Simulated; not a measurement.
# C8H16: one molecule under many settings, part 2 of 2

Gaussian basis; the settings change from run to run.

### Step 8. BLYP/6-31G*

Set apart from the defaults: atoms shaken by 0.03 Å, D3(BJ) dispersion, high accuracy.

Contents of in.yaml:

```yaml
crystal:
  periodic: [false, false, false]
  atoms:
    - {symbol: C, position_ang: [1.049556, -1.389050, -1.460513]}
    - {symbol: C, position_ang: [0.992859, -0.651310, -0.088623]}
    - {symbol: C, position_ang: [0.024286, -1.266107, 0.901295]}
    - {symbol: C, position_ang: [-1.485933, -1.025724, 0.441170]}
    - {symbol: C, position_ang: [-1.704419, 0.432610, 0.313115]}
    - {symbol: C, position_ang: [-0.778408, 1.123521, -0.688641]}
    - {symbol: C, position_ang: [0.664720, 0.875856, -0.349609]}
    - {symbol: C, position_ang: [1.075958, 1.757942, 0.942663]}
    - {symbol: H, position_ang: [0.046915, -1.311794, -2.026449]}
    - {symbol: H, position_ang: [1.778174, -0.893507, -2.126573]}
    - {symbol: H, position_ang: [1.275794, -2.379226, -1.303193]}
    - {symbol: H, position_ang: [1.948979, -0.661334, 0.293683]}
    - {symbol: H, position_ang: [0.157138, -0.845981, 1.889525]}
    - {symbol: H, position_ang: [0.184258, -2.255422, 0.946148]}
    - {symbol: H, position_ang: [-1.669836, -1.542951, -0.464122]}
    - {symbol: H, position_ang: [-2.114799, -1.416419, 1.229456]}
    - {symbol: H, position_ang: [-1.643496, 0.914258, 1.299725]}
    - {symbol: H, position_ang: [-2.775847, 0.662640, 0.054988]}
    - {symbol: H, position_ang: [-1.004656, 2.212606, -0.699994]}
    - {symbol: H, position_ang: [-1.014620, 0.717923, -1.687891]}
    - {symbol: H, position_ang: [1.237972, 1.276837, -1.133639]}
    - {symbol: H, position_ang: [0.526445, 1.418244, 1.837976]}
    - {symbol: H, position_ang: [0.972046, 2.772785, 0.788560]}
    - {symbol: H, position_ang: [2.153684, 1.571221, 1.131377]}
basis:
  gaussian: {orbitals: "6-31G*"}
hamiltonian: {xc: {name: BLYP}, dispersion: d3bj}
accuracy: high
```

On the command line:

```sh
> dft run in.yaml --threads 4 --pin off --events-out ev --progress --plain --max-ram 66560MiB --backend cpu
```

The log of the run:

```text
Functional definition: BLYP
  name "BLYP"
  cite "Becke, Phys. Rev. A 38, 3098 (1988) doi:10.1103/PhysRevA.38.3098"
  cite "Lee, Yang & Parr, Phys. Rev. B 37, 785 (1988) doi:10.1103/PhysRevB.37.785"
  parameter beta = 0.0042
  parameter a = 0.04918
  parameter b = 0.132
  parameter c = 0.2533
  parameter d = 0.349
  exchange = b88_x(beta = beta)
  correlation = lyp_c(a = a, b = b, c = c, d = d)
3915 factors; integrals over basis functions are off by at most 3.5e-9 eV
mean field evaluation 1: about -8530.7531 eV, gradient 9.0e1 eV
mean field evaluation 2: about -8501.1996 eV, gradient 1.4e2 eV
mean field evaluation 4: about -8550.8844 eV, gradient 7.3e0 eV
mean field evaluation 8: about -8550.9943 eV, gradient 3.3e-1 eV
mean field evaluation 16: about -8550.9946 eV, gradient 9.0e-5 eV
mean field -8550.99460846 eV, -314.2432557884 hartree, gradient 2.6e-8 eV, S^2 0.000000; 0 other end points of the search recorded, 0 dependent functions left out
reference -8550.99467243 eV, -314.2432581396 hartree; 32, 32 occupied and 120, 120 virtual orbitals, 3915 factors
Total energy: -8552.33284198 eV, -314.2924349632 hartree
```

Wall time 7 s (4 threads of AMD EPYC 7R13, shared host).

### Step 9. wB97/def2-TZVPD

Options: charge +1, multiplicity 2, a point charge of 0.50 e beside it.

Contents of in.yaml:

```yaml
crystal:
  periodic: [false, false, false]
  atoms:
    - {symbol: C, position_ang: [1.027729, -1.336154, -1.453822]}
    - {symbol: C, position_ang: [0.987466, -0.600930, -0.120059]}
    - {symbol: C, position_ang: [0.008095, -1.255050, 0.858192]}
    - {symbol: C, position_ang: [-1.448443, -1.024919, 0.476239]}
    - {symbol: C, position_ang: [-1.747301, 0.460636, 0.331643]}
    - {symbol: C, position_ang: [-0.794245, 1.116252, -0.659421]}
    - {symbol: C, position_ang: [0.677651, 0.894916, -0.300875]}
    - {symbol: C, position_ang: [1.089665, 1.710015, 0.918531]}
    - {symbol: H, position_ang: [0.066244, -1.310041, -1.971422]}
    - {symbol: H, position_ang: [1.770584, -0.890941, -2.121013]}
    - {symbol: H, position_ang: [1.293733, -2.387042, -1.311586]}
    - {symbol: H, position_ang: [1.990966, -0.674661, 0.317821]}
    - {symbol: H, position_ang: [0.176445, -0.852791, 1.863396]}
    - {symbol: H, position_ang: [0.219708, -2.327526, 0.920982]}
    - {symbol: H, position_ang: [-1.671788, -1.533069, -0.468992]}
    - {symbol: H, position_ang: [-2.105299, -1.474920, 1.226685]}
    - {symbol: H, position_ang: [-1.659353, 0.944872, 1.311103]}
    - {symbol: H, position_ang: [-2.781677, 0.612016, 0.008712]}
    - {symbol: H, position_ang: [-0.994202, 2.190790, -0.725097]}
    - {symbol: H, position_ang: [-0.989530, 0.709300, -1.657840]}
    - {symbol: H, position_ang: [1.280927, 1.252328, -1.144973]}
    - {symbol: H, position_ang: [0.542382, 1.417739, 1.817477]}
    - {symbol: H, position_ang: [0.905165, 2.775273, 0.755625]}
    - {symbol: H, position_ang: [2.155080, 1.583894, 1.128717]}
basis:
  gaussian: {orbitals: def2-TZVPD, point_charges: [{charge: 0.50, position_ang: [6.728, 0.205, 0.369]}]}
total_charge: 1
magnetization: {spin_polarized: true, initial_magnetization: 1}
hamiltonian: {xc: {name: wB97}}
output: {forces: true}
```

On the command line:

```sh
> dft run in.yaml --threads 4 --pin off --events-out ev --progress --plain --max-ram 66560MiB --backend cuda --devices 0, --max-vram 37GiB
```

The log of the run:

```text
Functional definition: wB97
  name "wB97"
  cite "Chai & Head-Gordon, J. Chem. Phys. 128, 084106 (2008) doi:10.1063/1.2834918"
  cite "Becke, J. Chem. Phys. 107, 8554 (1997) doi:10.1063/1.475007"
  parameter omega = 0.4/bohr
  parameter cx1 = 1.13116
  parameter cx2 = -2.74915
  parameter cx3 = 12.0900
  parameter cx4 = -5.71642
  parameter css1 = -2.55352
  parameter css2 = 11.8926
  parameter css3 = -26.9452
  parameter css4 = 17.0927
  parameter cos1 = 3.99051
  parameter cos2 = -17.0066
  parameter cos3 = 1.07292
  parameter cos4 = 8.88211
  # The coefficients of nought are those of the uniform gas.
  exchange = spin_sum(e_x_unif_sr(omega)*poly(b97_u_x, 1, cx1, cx2, cx3, cx4)) + exact_x_lr(omega)
  correlation = spin_sum(e_c_pw_same_spin*poly(b97_u_same, 1, css1, css2, css3, css4))
      + integral(e_c_pw_opposite_spin*poly(b97_u_opposite, 1, cos1, cos2, cos3, cos4))
2208 factors; their error is unknown
1162 factors; integrals over basis functions are off by at most 3.8e-6 eV
mean field evaluation 1: about -8537.2175 eV, gradient 4.7e1 eV
mean field evaluation 2: about -8541.7338 eV, gradient 3.8e1 eV
mean field evaluation 4: about -8548.1631 eV, gradient 2.2e0 eV
mean field evaluation 8: about -8548.3120 eV, gradient 4.8e-1 eV
mean field evaluation 16: about -8548.3967 eV, gradient 1.4e-1 eV
mean field evaluation 32: about -8548.2762 eV, gradient 1.7e-3 eV
mean field evaluation 64: about -8548.2762 eV, gradient 7.8e-7 eV
mean field -8548.27622405 eV, -314.1433570043 hartree, gradient 7.8e-7 eV, S^2 0.754520; 6 other end points of the search recorded, 0 dependent functions left out
the calculation of the forces begins
reference -8548.27620944 eV, -314.1433564671 hartree; 32, 31 occupied and 408, 409 virtual orbitals, 2208 factors
Total energy: -8548.27620944 eV, -314.1433564671 hartree
Atom 0 at     1.027729    -1.336154    -1.453822 Å, force     0.051098     0.211312     0.010363 eV/Å
Atom 1 at     0.987466    -0.600930    -0.120059 Å, force     0.480348    -3.801478    -0.866195 eV/Å
Atom 2 at     0.008095    -1.255050     0.858192 Å, force    -0.678437     1.856501     0.269003 eV/Å
Atom 3 at    -1.448443    -1.024919     0.476239 Å, force     0.278356    -1.268390    -0.571408 eV/Å
Atom 4 at    -1.747301     0.460636     0.331643 Å, force    -0.231637     1.281792     0.582865 eV/Å
Atom 5 at    -0.794245     1.116252    -0.659421 Å, force     0.327463    -1.939256    -0.166427 eV/Å
Atom 6 at     0.677651     0.894916    -0.300875 Å, force    -0.888416     3.780296     0.919129 eV/Å
Atom 7 at     1.089665     1.710015     0.918531 Å, force     0.116315    -0.185454    -0.068043 eV/Å
Atom 8 at     0.066244    -1.310041    -1.971422 Å, force    -0.069848    -0.069968     0.038192 eV/Å
Atom 9 at     1.770584    -0.890941    -2.121013 Å, force     0.042923    -0.059937     0.048248 eV/Å
Atom 10 at     1.293733    -2.387042    -1.311586 Å, force     0.012020    -0.014097     0.008420 eV/Å
Atom 11 at     1.990966    -0.674661     0.317821 Å, force     0.223338     0.697830    -0.153464 eV/Å
Atom 12 at     0.176445    -0.852791     1.863396 Å, force    -0.012017     0.155096    -0.058718 eV/Å
Atom 13 at     0.219708    -2.327526     0.920982 Å, force     0.064961    -0.276335    -0.567488 eV/Å
Atom 14 at    -1.671788    -1.533069    -0.468992 Å, force     0.068256    -0.240598     0.094018 eV/Å
Atom 15 at    -2.105299    -1.474920     1.226685 Å, force    -0.357346     0.269218    -0.001995 eV/Å
Atom 16 at    -1.659353     0.944872     1.311103 Å, force    -0.046770     0.245827    -0.096389 eV/Å
Atom 17 at    -2.781677     0.612016     0.008712 Å, force    -0.168604    -0.342016     0.160413 eV/Å
Atom 18 at    -0.994202     2.190790    -0.725097 Å, force     0.155203     0.330153     0.505643 eV/Å
Atom 19 at    -0.989530     0.709300    -1.657840 Å, force     0.058624    -0.138397     0.049959 eV/Å
Atom 20 at     1.280927     1.252328    -1.144973 Å, force     0.538971    -0.618241    -0.085133 eV/Å
Atom 21 at     0.542382     1.417739     1.817477 Å, force    -0.106820     0.040324     0.013280 eV/Å
Atom 22 at     0.905165     2.775273     0.755625 Å, force     0.004405     0.012626    -0.013161 eV/Å
Atom 23 at     2.155080     1.583894     1.128717 Å, force    -0.010635     0.068538    -0.059957 eV/Å
Dipole moment:    -0.163990    -0.007120    -0.000846 e Å
```

Run time: 25 s. Hardware: 1 × H100 (card shared with other runs) with 4 threads of AMD EPYC 7R13, shared host; peak host memory 1.3 GiB.

Largest force 3.991 eV/Å, ⟨S²⟩ 0.755.

### Step 10. SVWN5/aug-cc-pVTZ

Edit in.yaml of step 9 so:

```diff
@@ -28,6 +28,4 @@
 basis:
-  gaussian: {orbitals: def2-TZVPD, point_charges: [{charge: 0.50, position_ang: [6.728, 0.205, 0.369]}]}
-total_charge: 1
-magnetization: {spin_polarized: true, initial_magnetization: 1}
-hamiltonian: {xc: {name: wB97}}
+  gaussian: {orbitals: aug-cc-pVTZ}
+hamiltonian: {xc: {name: SVWN5}}
 output: {forces: true}
```

Launched as before.

The log of the run, shortened:

```text
Functional definition: SVWN5
  name "SVWN5"
  cite "Dirac, Proc. Camb. Phil. Soc. 26, 376 (1930) doi:10.1017/S0305004100016108"
  cite "Slater, Phys. Rev. 81, 385 (1951) doi:10.1103/PhysRev.81.385"
  cite "Vosko, Wilk & Nusair, Can. J. Phys. 58, 1200 (1980) doi:10.1139/p80-159"
[...]
2600 factors; their error is unknown
[...]
mean field -8480.29117525 eV, -311.6449525425 hartree, gradient 2.9e-5 eV, S^2 0.000000; 0 other end points of the search recorded, 0 dependent functions left out
[...]
reference -8480.29125698 eV, -311.6449555461 hartree; 32, 32 occupied and 704, 704 virtual orbitals, 2600 factors
Total energy: -8480.29125698 eV, -311.6449555461 hartree
Atom 0 at     1.027729    -1.336154    -1.453822 Å, force    -0.021081     0.275635     0.501093 eV/Å
Atom 1 at     0.987466    -0.600930    -0.120059 Å, force    -0.431001     0.020083    -0.210866 eV/Å
[...]
Atom 14 at    -1.671788    -1.533069    -0.468992 Å, force    -0.038057    -0.131582    -0.291776 eV/Å
Atom 15 at    -2.105299    -1.474920     1.226685 Å, force    -0.164549    -0.118191     0.184221 eV/Å
Atom 16 at    -1.659353     0.944872     1.311103 Å, force     0.060846     0.135606     0.286023 eV/Å
Atom 17 at    -2.781677     0.612016     0.008712 Å, force    -0.259095     0.043370    -0.077095 eV/Å
Atom 18 at    -0.994202     2.190790    -0.725097 Å, force    -0.033250     0.288118    -0.010604 eV/Å
Atom 19 at    -0.989530     0.709300    -1.657840 Å, force    -0.044242    -0.151098    -0.282576 eV/Å
Atom 20 at     1.280927     1.252328    -1.144973 Å, force     0.164568     0.067946    -0.242021 eV/Å
Atom 21 at     0.542382     1.417739     1.817477 Å, force    -0.191995    -0.121202     0.249934 eV/Å
Atom 22 at     0.905165     2.775273     0.755625 Å, force    -0.061494     0.270834    -0.048318 eV/Å
Atom 23 at     2.155080     1.583894     1.128717 Å, force     0.274205    -0.050455     0.051530 eV/Å
Dipole moment:     0.005479     0.000971    -0.001388 e Å
```

Wall time 7 s (1 × H100 (card shared with other runs) with 4 threads of AMD EPYC 7R13, shared host); peak host memory 1.3 GiB.

Largest force 0.604 eV/Å, dipole 0.03 D.

### Step 11. The runs in one table

```tsv
level	charge	multiplicity	geometry	functions	energy (eV)	time
SVWN5/def2-TZVPP	0	1	relaxed	472	-8480.379	4.6 s
PBE0-DH/def2-SVPD	0	1	relaxed	288	-8541.951	2.6 s
wB97X/def2-SVP	1	2	shaken, point charge	192	-8534.980	53 s
r2SCANh/6-31G*	0	1	relaxed	152	-8552.278	4.6 s
r2SCAN50/STO-3G	0	1	scaled	56	-8446.552	2.4 s
SPW92/aug-pcseg-2	0	3	relaxed	736	-8473.621	20 s
BLYP/6-31G*	0	1	shaken	152	-8552.333	7 s
wB97/def2-TZVPD	1	2	relaxed, point charge	440	-8548.276	25 s
SVWN5/aug-cc-pVTZ	0	1	relaxed	736	-8480.291	7 s
```

### Step 12. What came out

The summary covers parts 1 to 2.

```
                                         quantity                   value
                                             runs                       9
                                         quickest  r2SCAN50/STO-3G, 2.4 s
                                          slowest    wB97X/def2-SVP, 53 s
spread of total energies, same state and geometry                 72.0 eV
                  dipole, same state and geometry          0.02 to 0.03 D
```

What this shows: Run time spans a factor of 22, from r2SCAN50/STO-3G to wB97X/def2-SVP. The jobs differ in tasks and options as well as level. The totals spread over 72 eV; they can't be compared across methods or bases. At the PBE0-D4/def2-TZVP geometry and in the same state, runs without warnings or point charges leave forces up to 0.61 eV/Å (SVWN5/def2-TZVPP), against 4.4 eV/Å where the atoms were moved.
